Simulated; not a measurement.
**HgTe: response to strain**

HgTe is deformed so: zz strain of +1 %. What stress and forces result, by LAPW, PAW and all-electron datasets made for the crystal?

Program: an electronic-structure code. Level of theory: DFT PBEsol, scalar-relativistic. These are calculated values, not measurements.

### 1 The structure to begin with

It takes space group F-43m (No. 216, cubic). The conventional cell has a = 6.447 Å, b = 6.447 Å, c = 6.447 Å, α = 90.00°, β = 90.00°, γ = 90.00°. Around Hg (site symmetry -43m) lie 4 Te at 2.79 Å. Around Te (site symmetry -43m) lie 4 Hg at 2.79 Å.

Coordinates:

```xyz
2
Lattice="0.0000 3.2235 3.2235 3.2235 0.0000 3.2235 3.2235 3.2235 0.0000" Properties=species:S:1:pos:R:3 pbc="T T T"
Hg    0.0000    0.0000    0.0000
Te    4.8353    4.8353    4.8353
```

Atoms are numbered in the order of the input: Hg1, Te2.

### 2 After the deformation

Space group F-43m before, I-4m2 after.

### 3 Full-potential LAPW

The input, input.yaml:

```yaml
crystal:
  lattice:
    - [0.0, 3.2235, 3.255735]
    - [3.2235, 0.0, 3.255735]
    - [3.2235, 3.2235, 0.0]
  atoms:
    - { symbol: Hg, position: [0.0, 0.0, 0.0] }
    - { symbol: Te, position: [0.75, 0.75, 0.75] }
kpoints:
  mp_grid: { grid: [9, 9, 9] }
  band_path:
    path:
      - [0.0, 0.0, 0.0]
      - [0.5, 0.0, 0.5]
      - [0.75, 0.25, 0.5]
      - [0.5, 0.5, 0.5]
      - [0.0, 0.0, 0.0]
      - [0.5, 0.5, 0.0]
      - [0.6274629938, 0.6274629938, 0.2549259876]
      - [0.3725370062, 0.3725370062, 0.7450740124]
      - [0.0, 0.0, 0.0]
    npoints: 5
scf:
  occupations: { method: fermi_dirac, width: 0.05 }
hamiltonian:
  xc: pbesol
  pseudopotentials: { kind: all_electron, lapw: { basis_error: 0.0005 } }
output:
  forces: true
  stress: true
  eigenvalues: true
```

Command:

```bash
> dft run input.yaml --threads 1 --pin off --max-ram 3072MiB --backend cpu --events-out ev --progress --plain --runs-dir out
```

Log, shortened:

```text
LAPW: plane waves up to 8.541 Å⁻¹, error target 5.0e-4 eV per atom; small_component_spin mean_spin; Te in spheres of 1.383 Å, 24 of its electrons in bands, Dirac shells []; Hg in spheres of 1.418 Å, 44 of its electrons in bands, Dirac shells []
[...]
Pseudopotentials: kind: all_electron
Pseudopotential: Hg, LAPW, valence charge 44, Koelling and Harmon's equation, gaussian nucleus
Pseudopotential: Te, LAPW, valence charge 24, Koelling and Harmon's equation, gaussian nucleus
Functional definition: PBEsol
[...]
Crystal: 2 atoms, lattice volume = 67.660 Å³
Basis set: ecut = 277.92228184375614 eV, 725 PW (Γ), exchange–correlation at level 2
Bands: 41, of which v1, the nominal top of the filled ones, is band 34 counted from 1 (33 counted from 0)
Symmetry: 8 space group operations
Space group: I-4m2 (ITA 119), of the structure as read, at distance tolerance 4.1e-5 Å
k-points: 75 of 729 (time reversal used)
[...]
SCF iter   1: F=—  HF=-718490.890055 eV  |F-HF|=—  |Δ(HF+E_count)|=         —  Δρ=1.83e-2  dr2=3.97e-1  ethr=5.83e-4  ⟨swp⟩=2.7  Hψ=19154  notcnv=0
[...]
the basis was enlarged: its passes take 193.5 KiB over the memory plan, 1 of 1 planned eigensolver slots
[...]
SCF iter   7: F=-718490.662078 eV  HF=-718490.662078 eV  |F-HF|=2.55e-8  |Δ(HF+E_count)|=   1.67e-7  Δρ=4.82e-6  dr2=1.19e-8  ethr=3.49e-10  ⟨swp⟩=3.0  Hψ=9236  notcnv=0
[...]
NSCF: frozen V_eff on 41 k-points
SCF converged after 7 iterations
Free energy (F): -718490.662078 eV
[...]
E sigma→0 (E₀):  -718490.661848 eV
Entropy (-TS):   -0.000460 eV (-0.230 meV/atom)
Fermi energy:    10.717565 eV
[...]
--- Forces (eV/Å), atoms counted from 1 ---
  atom   1  Hg     0.00000000     0.00000000     0.00000000
  atom   2  Te    -0.00000000     0.00000000     0.00000000
[...]
--- Stress (GPa, compression-positive) ---
        0.902621      -0.000000      -0.000000
       -0.000000       0.902621       0.000000
       -0.000000       0.000000       0.749116
  P = ⅓ Tr σ = 0.8515 GPa (8.515 kbar)
--- Band table (eV; the first three rows and the last of 75) ---
[...]
```

Run time: 88 s. Hardware: 1 thread of Arm Neoverse V1, shared host; peak memory 0.53 GiB.

Result: pressure 0.85 GPa; no gap.

### 4 PAW with frozen cores

The input, input.yaml:

```yaml
crystal:
  lattice:
    - [0.0, 3.2235, 3.255735]
    - [3.2235, 0.0, 3.255735]
    - [3.2235, 3.2235, 0.0]
  atoms:
    - { symbol: Hg, position: [0.0, 0.0, 0.0] }
    - { symbol: Te, position: [0.75, 0.75, 0.75] }
kpoints:
  mp_grid: { grid: [9, 9, 9] }
scf:
  occupations: { method: fermi_dirac, width: 0.05 }
hamiltonian:
  xc: pbesol
  pseudopotentials: { kind: paw }
output:
  forces: true
  stress: true
  eigenvalues: true
  efg: { contact_densities: true }
```

Command:

```bash
> dft run input.yaml --threads 1 --pin off --max-ram 3072MiB --backend cpu --events-out ev --progress --plain --runs-dir out
```

Log, shortened:

```text
Te, Hg: output.efg is read without spin–orbit coupling, which moves field gradients at and beside such atoms by some per cent and up to a factor of two; PAW files take it under magnetization.noncollinear and magnetization.spin_orbit
[...]
Pseudopotentials: kind: paw
Pseudopotential: Hg, paw, valence charge 20, recommended cutoff 420 eV (normal)
Pseudopotential: Te, paw, valence charge 16, recommended cutoff 420 eV (normal)
[... 1 set-up line as earlier in the session ...]
[...]
Crystal: 2 atoms, lattice volume = 67.660 Å³
Basis set: ecut = 420 eV, 1363 PW (Γ), exchange–correlation on 64×64×64 points (8 copies of the dense FFT grid, shifted against one another)
Bands: 22, of which v1, the nominal top of the filled ones, is band 18 counted from 1 (17 counted from 0)
[... 2 set-up lines as earlier in the session ...]
[...]
Free energy (F): -20569.810894 eV
[...]
E sigma→0 (E₀):  -20569.810664 eV
Entropy (-TS):   -0.000460 eV (-0.230 meV/atom)
Fermi energy:    8.617149 eV
[...]
--- Forces (eV/Å), atoms counted from 1 ---
  atom   1  Hg    -0.00000000     0.00000000    -0.00000000
  atom   2  Te     0.00000000    -0.00000000     0.00000000
[...]
--- Stress (GPa, compression-positive) ---
        0.895051      -0.000000       0.000000
       -0.000000       0.895051       0.000000
       -0.000000       0.000000       0.741429
  P = ⅓ Tr σ = 0.8438 GPa (8.438 kbar)
--- PAW observables at the nuclei: V_zz in 10²¹ V/m², potentials from the cell's mean, atoms counted from 1 ---
  atom   1  Hg V_zz =    -0.548174   η = 0.0000   by run symmetry: allowed
            electrostatic potential = -16788.538990 V   contact ρ = 14111577.268887 e/Å³
  atom   2  Te V_zz =    +0.527104   η = 0.0000   by run symmetry: allowed
            electrostatic potential = -8647.463422 V   contact ρ = 1466653.919623 e/Å³
--- Band table (eV; the first three rows and the last of 75) ---
[... band rows left out ...]
[...]
```

Run time: 12 s. Hardware: 1 thread of Arm Neoverse V1, shared host; peak memory 0.47 GiB.

Read from it: pressure 0.84 GPa; no gap; Vzz Hg1 -0.55 (η = 0.00), Te2 0.53 (η = 0.00) (10²¹ V/m²).

### 5 Datasets made for this crystal

Edit input.yaml of step 4 so:

```diff
@@ -14,3 +14,3 @@
   xc: pbesol
-  pseudopotentials: { kind: paw }
+  pseudopotentials: { kind: all_electron, datasets: crystal }
 output:
```

Command:

```bash
> dft run input.yaml --threads 1 --pin off --max-ram 3072MiB --backend cpu --events-out ev --progress --plain --runs-dir out
```

Log, shortened:

```text
[...]
Te, Hg: output.efg is read without spin–orbit coupling, which moves field gradients at and beside such atoms by some per cent and up to a factor of two; PAW files take it under magnetization.noncollinear and magnetization.spin_orbit
[...]
[... 1 set-up line as earlier in the session ...]
Pseudopotential: Hg, paw, valence charge 20, recommended cutoff 240 eV (normal), Koelling and Harmon's equation, gaussian nucleus
Pseudopotential: Te, paw, valence charge 16, recommended cutoff 240 eV (normal), Koelling and Harmon's equation, gaussian nucleus
[... 1 set-up line as earlier in the session ...]
[...]
Crystal: 2 atoms, lattice volume = 67.660 Å³
Basis set: ecut = 240 eV, 545 PW (Γ), exchange–correlation on 48×48×48 points (8 copies of the dense FFT grid, shifted against one another)
Bands: 13, of which v1, the nominal top of the filled ones, is band 9 counted from 1 (8 counted from 0)
[...]
  atom   1  Hg     0.00000000     0.00000000    -0.00000000
  atom   2  Te     0.00000000     0.00000000     0.00000000
[...]
--- Stress (GPa, compression-positive) ---
        0.903080       0.000000       0.000000
       -0.000000       0.903080       0.000000
       -0.000000       0.000000       0.749583
  P = ⅓ Tr σ = 0.8519 GPa (8.519 kbar)
  It holds what live shells' own plane waves past their cutoff add
--- PAW observables at the nuclei: V_zz in 10²¹ V/m², potentials from the cell's mean, atoms counted from 1 ---
  atom   1  Hg V_zz =    -0.536270   η = 0.0000   by run symmetry: allowed
            electrostatic potential = -16785.403884 V   contact ρ = 14102603.957518 e/Å³
  atom   2  Te V_zz =    +0.512936   η = 0.0000   by run symmetry: allowed
            electrostatic potential = -8645.490256 V   contact ρ = 1466479.739510 e/Å³
--- Band table (eV; the first three rows and the last of 75) ---
  k-point 0: bands = ["-1.3544", "3.3234", "3.3257", "3.3257", "3.8540", "3.8612", "9.8488", "10.6295", "10.6650", "10.6650", "14.8580"]
[...]
```

It took 14 s on 1 thread of Arm Neoverse V1, shared host; peak memory 0.6 GiB.

Read from it: pressure 0.85 GPa; no gap; Vzz Hg1 -0.54 (η = 0.00), Te2 0.51 (η = 0.00) (10²¹ V/m²).

### 6 Side by side

Stress (GPa, compression positive):

```tsv
method	xx	yy	zz	yz	xz	xy
LAPW	0.90	0.90	0.75	0.00	0.00	0.00
PAW	0.90	0.90	0.74	0.00	0.00	0.00
crystal datasets	0.90	0.90	0.75	0.00	0.00	0.00
```

| method | pressure (GPa) | Vzz Hg1 (10²¹ V/m²) | Vzz Te2 (10²¹ V/m²) | SCF cycles, all passes |
| --- | --- | --- | --- | --- |
| LAPW | 0.85 | – | – | 7 |
| PAW | 0.84 | -0.55 | 0.53 | 6 |
| crystal datasets | 0.85 | -0.54 | 0.51 | 7 |

### 7 Summary of results

| quantity | value |
| --- | --- |
| pressure | LAPW 0.85, PAW 0.84, crystal datasets 0.85 GPa |
| largest shear or deviatoric stress (LAPW) | 0.10 GPa |

**Reading.** The largest part of the stress beyond the pressure is 0.10 GPa in size, in the zz component; the atoms are carried along and not relaxed. No run of the undeformed cell stands beside it, so the pressure holds what the given cell had before the change. PAW: stress within 0.01 GPa of LAPW. Crystal datasets: stress within 0.01 GPa of LAPW. Spin-orbit coupling is left out, though the cell holds Hg; in elements this heavy it can shift bands and gaps by tenths of an eV.
